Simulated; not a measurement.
# TcRu (P-6m2): convergence with xc grid

Aim: find how far xc grid must go before the results for TcRu settle, at PBEsol. This setting moves, with any that are tied to it; all else stays.

Everything below comes from runs of the program. Logs are shortened: lines on timing, memory, paths and dates and some standing lists are left out, and cuts for length are marked.

## (1) The structure

Symmetry: P-6m2, No. 187, hexagonal system. The conventional cell has a = 2.725 Å, b = 2.725 Å, c = 4.313 Å, α = 90.00°, β = 90.00°, γ = 120.00°. Around Ru (site symmetry -6m2) lie 6 Tc at 2.67 Å and 6 Ru at 2.72 Å. Around Tc (site symmetry -6m2) lie 6 Ru at 2.67 Å and 6 Tc at 2.72 Å.

The cell comes from a database or a generator and needn't be the stable form of this composition.

## (2) With xc grid 1

Contents of input.yaml:

```yaml
crystal:
  lattice:
    - [2.7248625256, 0.0, 0.0]
    - [-1.3624312628, 2.359800169, 0.0]
    - [0.0, 0.0, 4.31289415]
  atoms:
    - { symbol: Ru, position: [0.3333333333, 0.6666666667, 0.5] }
    - { symbol: Tc, position: [0.0, 0.0, 0.0] }
hamiltonian:
  xc: pbesol
  pseudopotentials: { kind: paw_fr }
magnetization:
  noncollinear: true
  spin_orbit: true
kpoints:
  mp_grid: { grid: [9, 9, 5] }
scf:
  occupations: { method: gaussian, width: 0.05 }
output:
  forces: true
  stress: true
  eigenvalues: true
basis:
  xc_grid: 1
```

Potentials or basis: built-in PAW earlier set.

Run with:

```console
$ dft run input.yaml --threads 2 --pin off --max-ram 5632MiB --backend cpu --events-out ev --progress --plain --runs-dir out
```

Output:

```text
Warning: RAYON_NUM_THREADS=2 ignored (pool sized by the plan → 2); use --threads N
Engine: dft, aarch64-unknown-linux-gnu
Pseudopotentials: kind: paw_fr
Pseudopotential: Ru, paw_fr, valence charge 16, recommended cutoff 420 eV (normal), Ru.paw#standard-fr
Pseudopotential: Tc, paw, valence charge 15, recommended cutoff 500 eV (normal), Tc.paw
Functional definition: PBEsol
  exchange = pbesol_x
  correlation = pbesol_c
non-collinear run that drives no moment, with spin-orbit: no starting moment large enough to seed its density (crystal.atoms[].spin), no starting occupations that ask for one, no magnetisation constraint and no magnetic field, so the semilocal B_xc is pinned to zero
Crystal: 2 atoms, lattice volume = 27.732 Å³
Basis set: ecut = 500 eV, 687 PW (Γ)
Bands: 40, of which v1, the nominal top of the filled ones, is band 31 counted from 1 (30 counted from 0)
Symmetry: 12 space group operations + 12 with time reversal
Magnetic group: BNS 187.210 (UNI 1440), of the structure as read, at distance tolerance 3.0e-5 Å
k-points: 36 of 405 (time reversal used)
Projection manifold: j_resolved (fully-relativistic pseudo-atomic orbitals)
Non-local potential: Ru, projectors of the file, l = 0: 3, l = 1: 4, l = 2: 4, l = 3: 2
Non-local potential: Tc, projectors of the file, resolved by j, l = 0: 3, l = 1: 6, l = 2: 4, l = 3: 4
PAW form: soft (Blöchl's): semilocal exchange-correlation on the pseudo side does not see the compensation charge
PAW frozen core: Ru, regenerated for the run's functional, and the local potential with it (the file was generated under x = pbe(κ = 0.804, μ = 0.2195149727645171), c = pbe(β = 0.06672455060314922))
PAW frozen core: Tc, regenerated for the run's functional, and the local potential with it (the file was generated under x = pbe(κ = 0.804, μ = 0.2195149727645171), c = pbe(β = 0.06672455060314922))
PAW one-centre angular grid: Ru, 590 points (default); XC on 64 Gauss nodes
PAW one-centre angular grid: Tc, 590 points (default); XC on 96 Gauss nodes
Initial density: superposition of atomic densities (chi_scale 0.1, normalization cell, long waves kept (reshape's long-wave potential 0.00 eV rms))
Initial wavefunctions: pseudopotential atomic-orbital guess
Functional: x = pbesol(κ = 0.804, μ = 0.12345679012345678), c = pbesol(β = 0.046)
SCF iter   1: F=—  HF=-11162.483303 eV  |F-HF|=—  |Δ(HF+E_count)|=         —  Δρ=3.02e-1  dr2=6.10e1  dr2_m=0.00e0 (ungated)  ethr=3.10e-3  |M|=0.00e0 ∫|m|=0.00e0 μB  |m|>n=0.0e0 m-floor=0.0e0 τ_xc=0.0e0  β_m=0.30  ⟨swp⟩=7.4  Hψ=6892  notcnv=0  defer=4
preconditioner: auto → none  [insulator: Δε(μ)=0.065 eV  Ē_g=6.642 eV  σ=0.050 eV  W_gap=0.57  n_scr=8 (ndim 8)  ℏωp=27.3 eV  f_vac=0.000  D(μ)=0.94/eV (n_scr^D=2)  ε∞_Penn≈17.9]
SCF iter   2: F=—  HF=-11178.791095 eV  |F-HF|=—  |Δ(HF+E_count)|=    1.63e1  Δρ=4.66e-1  dr2=1.50e2  dr2_m=0.00e0 (ungated)  ethr=3.10e-3  |M|=0.00e0 ∫|m|=0.00e0 μB  |m|>n=0.0e0 m-floor=0.0e0 τ_xc=0.0e0  β_m=0.21  ⟨swp⟩=4.1  Hψ=4025  notcnv=0  defer=100  recentre
SCF iter   3: F=—  HF=-11156.868615 eV  |F-HF|=—  |Δ(HF+E_count)|=    2.19e1  Δρ=8.70e-2  dr2=4.12e0  dr2_m=0.00e0 (ungated)  ethr=3.10e-3  |M|=0.00e0 ∫|m|=0.00e0 μB  |m|>n=0.0e0 m-floor=0.0e0 τ_xc=0.0e0  β_m=0.29  ⟨swp⟩=4.0  Hψ=3613  notcnv=0  defer=107
SCF iter   4: F=—  HF=-11157.827815 eV  |F-HF|=—  |Δ(HF+E_count)|=   9.59e-1  Δρ=1.68e-1  dr2=1.95e1  dr2_m=0.00e0 (ungated)  ethr=3.10e-3  |M|=0.00e0 ∫|m|=0.00e0 μB  |m|>n=0.0e0 m-floor=0.0e0 τ_xc=0.0e0  β_m=0.29  ⟨swp⟩=3.1  Hψ=3148  notcnv=0  defer=92  recentre
SCF iter   5: F=—  HF=-11156.368066 eV  |F-HF|=—  |Δ(HF+E_count)|=    1.46e0  Δρ=3.98e-2  dr2=9.87e-1  dr2_m=0.00e0 (ungated)  ethr=3.10e-3  |M|=0.00e0 ∫|m|=0.00e0 μB  |m|>n=0.0e0 m-floor=0.0e0 τ_xc=0.0e0  β_m=0.64  ⟨swp⟩=2.2  Hψ=2222  notcnv=0  defer=92
SCF iter   6: F=—  HF=-11156.348991 eV  |F-HF|=—  |Δ(HF+E_count)|=   1.91e-2  Δρ=3.77e-2  dr2=9.00e-1  dr2_m=0.00e0 (ungated)  ethr=3.10e-3  |M|=0.00e0 ∫|m|=0.00e0 μB  |m|>n=0.0e0 m-floor=0.0e0 τ_xc=0.0e0  β_m=0.58  ⟨swp⟩=1.1  Hψ=1472  notcnv=0  defer=92
SCF iter   7: F=—  HF=-11156.298740 eV  |F-HF|=—  |Δ(HF+E_count)|=   5.03e-2  Δρ=2.23e-2  dr2=3.25e-1  dr2_m=0.00e0 (ungated)  ethr=2.90e-3  |M|=0.00e0 ∫|m|=0.00e0 μB  |m|>n=0.0e0 m-floor=0.0e0 τ_xc=0.0e0  β_m=0.79  ⟨swp⟩=1.0  Hψ=1356  notcnv=0  defer=92
SCF iter   8: F=—  HF=-11156.270569 eV  |F-HF|=—  |Δ(HF+E_count)|=   2.82e-2  Δρ=2.78e-3  dr2=4.48e-3  dr2_m=0.00e0 (ungated)  ethr=1.05e-3  |M|=0.00e0 ∫|m|=0.00e0 μB  |m|>n=0.0e0 m-floor=0.0e0 τ_xc=0.0e0  β_m=0.77  ⟨swp⟩=2.1  Hψ=1561  notcnv=0  defer=94
SCF iter   9: F=—  HF=-11156.270445 eV  |F-HF|=—  |Δ(HF+E_count)|=   1.24e-4  Δρ=5.33e-4  dr2=2.02e-4  dr2_m=0.00e0 (ungated)  ethr=1.45e-5  |M|=0.00e0 ∫|m|=0.00e0 μB  |m|>n=0.0e0 m-floor=0.0e0 τ_xc=0.0e0  β_m=0.76  ⟨swp⟩=1.9  Hψ=1618  notcnv=0  defer=96
SCF iter  10: F=—  HF=-11156.270438 eV  |F-HF|=—  |Δ(HF+E_count)|=   6.88e-6  Δρ=4.22e-5  dr2=1.00e-6  dr2_m=0.00e0 (ungated)  ethr=6.52e-7  |M|=0.00e0 ∫|m|=0.00e0 μB  |m|>n=0.0e0 m-floor=0.0e0 τ_xc=0.0e0  β_m=0.77  ⟨swp⟩=1.7  Hψ=1500  notcnv=0  defer=96
SCF iter  11: F=—  HF=-11156.270441 eV  |F-HF|=—  |Δ(HF+E_count)|=   2.29e-6  Δρ=7.11e-6  dr2=7.61e-9  dr2_m=0.00e0 (ungated)  ethr=3.23e-10  |M|=0.00e0 ∫|m|=0.00e0 μB  |m|>n=0.0e0 m-floor=0.0e0 τ_xc=0.0e0  β_m=0.76  ⟨swp⟩=8.8  Hψ=7359  notcnv=0
SCF iter  12: F=-11156.270441 eV  HF=-11156.270441 eV  |F-HF|=2.52e-9  |Δ(HF+E_count)|=   1.81e-9  Δρ=2.75e-6  dr2=2.86e-9  dr2_m=0.00e0 (ungated)  ethr=2.46e-11  |M|=0.00e0 ∫|m|=0.00e0 μB  |m|>n=0.0e0 m-floor=0.0e0 τ_xc=0.0e0  ⟨swp⟩=1.6  Hψ=3764  notcnv=0
SCF 1 converged in 12 iterations: F = -11156.270441 eV  dr2 = 2.86e-9
SCF converged after 12 iterations
Magnetization: |M| = 0.0000 μB,  M = (+0.0000, +0.0000, +0.0000) μB
Absolute magnetization: 0.0000 μB (∫|m|)
  site 0: m = (+0.0000, +0.0000, +0.0000) μB, |m| = 0.0000 μB  (R = 1.10 Å)
  site 1: m = (+0.0000, +0.0000, +0.0000) μB, |m| = 0.0000 μB  (R = 1.10 Å)
Free energy (F): -11156.270441 eV
Harris-Foulkes:  -11156.270441 eV  (|F-HF|=2.52e-9)
Internal energy: -11156.265659 eV  (E = F + TS)
E sigma→0 (E₀):  -11156.268050 eV
Entropy (-TS):   -0.004782 eV (-2.391 meV/atom)
Fermi energy:    22.836918 eV
--- Per-component energies (eV) ---
  E_band       = -103.108126
  E_kinetic    = 1136.609211
  E_local      = -2441.112714  (includes V_loc(G=0)·N_el)
  E_nonlocal   = 632.657564
  E_hartree    = 722.946207
  E_xc         = -427.304643
  E_vxc        = -532.652252  (∫ρ·V_xc dr)
  E_paw        = -6620.442373  (= ΣΔE_a)
  E_vpaw       = -344.502981  (= ΣTr[D̂ρ^β])
  E_aug_tail   = 0.000076  (compensation charges beyond the density's cutoff)
  E_ewald      = -4160.101375
  E_core_change = 0.482389  (= ΣΔE_core)
  E_smearing   = -0.004782  (= −TS)
  E_closure    = 0.000000  (closes the sum)
  Σ components = -11156.270441   (vs F -11156.270441, Δ=0.00e0)
--- Forces (eV/Å), atoms counted from 1 ---
  atom   1  Ru     0.00000000    -0.00000000    -0.00000000
  atom   2  Tc     0.00000000     0.00000000    -0.00000000
  max |Σ_I F_I| component: 2.78e-17 eV/Å
--- Stress (GPa, compression-positive) ---
       -5.420437      -0.000000      -0.000000
        0.000000      -5.420437       0.000000
       -0.000000       0.000000      -3.531314
  P = ⅓ Tr σ = -4.7907 GPa (-47.907 kbar)
--- Band table (eV; the first three rows and the last of 36) ---
  k-point 0: bands = ["-49.8078", "-49.8078", "-43.9101", "-43.9101", "-21.9863", "-21.9863", "-18.7559", "-18.7559", "-18.3605", "-18.3605", "-17.6224", "-17.6224", "-14.8201", "-14.8201", "-14.4938", "-14.4938", "15.2060", "15.2060", "17.0377", "17.0377", "20.5547", "20.5547", "20.8124", "20.8124", "20.9870", "20.9870", "21.5218", "21.5218", "21.7763", "21.7763", "21.9776", "21.9776", "22.1161", "22.1161", "24.4555", "24.4555", "24.8289", "24.8289", "24.9894", "24.9894"]
  k-point 1: bands = ["-49.8073", "-49.8073", "-43.9114", "-43.9114", "-21.9785", "-21.9785", "-18.7194", "-18.7194", "-18.3598", "-18.3598", "-17.6525", "-17.6525", "-14.8471", "-14.8471", "-14.4949", "-14.4949", "15.6458", "15.6458", "17.1761", "17.1761", "20.3882", "20.4376", "20.6087", "20.6087", "20.7892", "20.7892", "21.1775", "21.2681", "21.4091", "21.4091", "22.6143", "22.6143", "22.6540", "22.7006", "23.2213", "23.2213", "24.8594", "24.8594", "24.9847", "24.9890"]
  k-point 2: bands = ["-49.8065", "-49.8065", "-43.9135", "-43.9135", "-21.9659", "-21.9659", "-18.6541", "-18.6541", "-18.3586", "-18.3586", "-17.7074", "-17.7074", "-14.8907", "-14.8907", "-14.4967", "-14.4967", "16.6944", "16.6944", "17.3453", "17.3453", "20.3047", "20.3416", "20.4039", "20.4039", "20.5490", "20.5490", "20.7873", "20.8352", "20.9491", "20.9491", "21.2713", "21.2713", "23.5624", "23.5624", "23.6064", "23.6248", "24.6404", "24.6404", "24.7251", "24.7317"]
  k-point 35: bands = ["-49.6952", "-49.6952", "-43.7435", "-43.7435", "-22.2165", "-22.2055", "-18.9501", "-18.8858", "-18.8849", "-18.7674", "-18.0023", "-17.8979", "-15.2317", "-15.1984", "-15.0191", "-15.0065", "18.5779", "18.6255", "18.6541", "18.6596", "18.7707", "18.7761", "19.4149", "19.4313", "20.3473", "20.4189", "20.8757", "20.8888", "22.1180", "22.1765", "22.6976", "22.7229", "24.5868", "24.6163", "25.0786", "25.1077", "31.2205", "31.3430", "31.8699", "31.9588"]
```

Wall time 15 s (2 threads of Arm Neoverse N1, shared host); peak memory 0.45 GiB.

Results:

| Quantity | Value |
| --- | --- |
| Free energy | -11156.2704 eV |
| Pressure | -4.8 GPa |
| Band gap on the k mesh | none (metal or under the smearing width) |

## (3) With xc grid 2

input.yaml: that of step 2 with these lines changed.

```diff
@@ -23,2 +23,2 @@
 basis:
-  xc_grid: 1
+  xc_grid: 2
```

Potentials or basis: built-in PAW earlier set.

Run with:

```console
$ dft run input.yaml --threads 2 --pin off --max-ram 5632MiB --backend cpu --events-out ev --progress --plain --runs-dir out
```

Wall time 15 s (2 threads of Arm Neoverse N1, shared host); peak memory 0.45 GiB.

What came out:

```
Free energy            : -11156.2704 eV
Pressure               : -4.8 GPa
Band gap on the k mesh : none (metal or under the smearing width)
```

## (4) With xc grid 3

input.yaml: that of step 3 with these lines changed.

```diff
@@ -23,2 +23,2 @@
 basis:
-  xc_grid: 2
+  xc_grid: 3
```

Run with:

```console
$ dft run input.yaml --threads 2 --pin off --max-ram 5632MiB --backend cpu --events-out ev --progress --plain --runs-dir out
```

Run time: 15 s. Hardware: 2 threads of Arm Neoverse N1, shared host; peak memory 0.46 GiB.

The run converged. Its results:

```yaml
Free_energy: -11156.2704 eV
Pressure: -4.8 GPa
Band_gap_on_the_k_mesh: none (metal or under the smearing width)
```

## (5) With xc grid 4

input.yaml: that of step 4 with these lines changed.

```diff
@@ -23,2 +23,2 @@
 basis:
-  xc_grid: 3
+  xc_grid: 4
```

Run with:

```console
$ dft run input.yaml --threads 2 --pin off --max-ram 5632MiB --backend cpu --events-out ev --progress --plain --runs-dir out
```

Wall time 15 s (2 threads of Arm Neoverse N1, shared host); peak memory 0.47 GiB.

Results (log left out):

| Quantity | Value |
| --- | --- |
| Free energy | -11156.2704 eV |
| Pressure | -4.8 GPa |
| Band gap on the k mesh | none (metal or under the smearing width) |

## (6) With xc grid 5

input.yaml: that of step 5 with these lines changed.

```diff
@@ -23,2 +23,2 @@
 basis:
-  xc_grid: 4
+  xc_grid: 5
```

Potentials or basis: built-in PAW earlier set.

Run with:

```console
$ dft run input.yaml --threads 2 --pin off --max-ram 5632MiB --backend cpu --events-out ev --progress --plain --runs-dir out
```

Wall time 16 s (2 threads of Arm Neoverse N1, shared host); peak memory 0.5 GiB.

Results (log left out):

```
Free energy            : -11156.2704 eV
Pressure               : -4.8 GPa
Band gap on the k mesh : none (metal or under the smearing width)
```

## (7) Summary

```
xc grid  energy less the tightest run, at zero smearing (meV/atom)  SCF cycles  CPU time (s)  peak memory (GiB)
      1                                                       0.00          12            29               0.45
      2                                                       0.00          12            29               0.45
      3                                                       0.00          12            29               0.46
      4                                                       0.00          12            30               0.47
      5                                                       0.00          12            31                0.5
```

Against the tightest run, the energy stays within 1 meV/atom from 1 on. The tightest run that finished is the yardstick and may itself not be fully converged.

Caveats: the PAW data sets come from PBE, with cores solved anew for the run's functional, which leaves a small shift of forces and pressure.
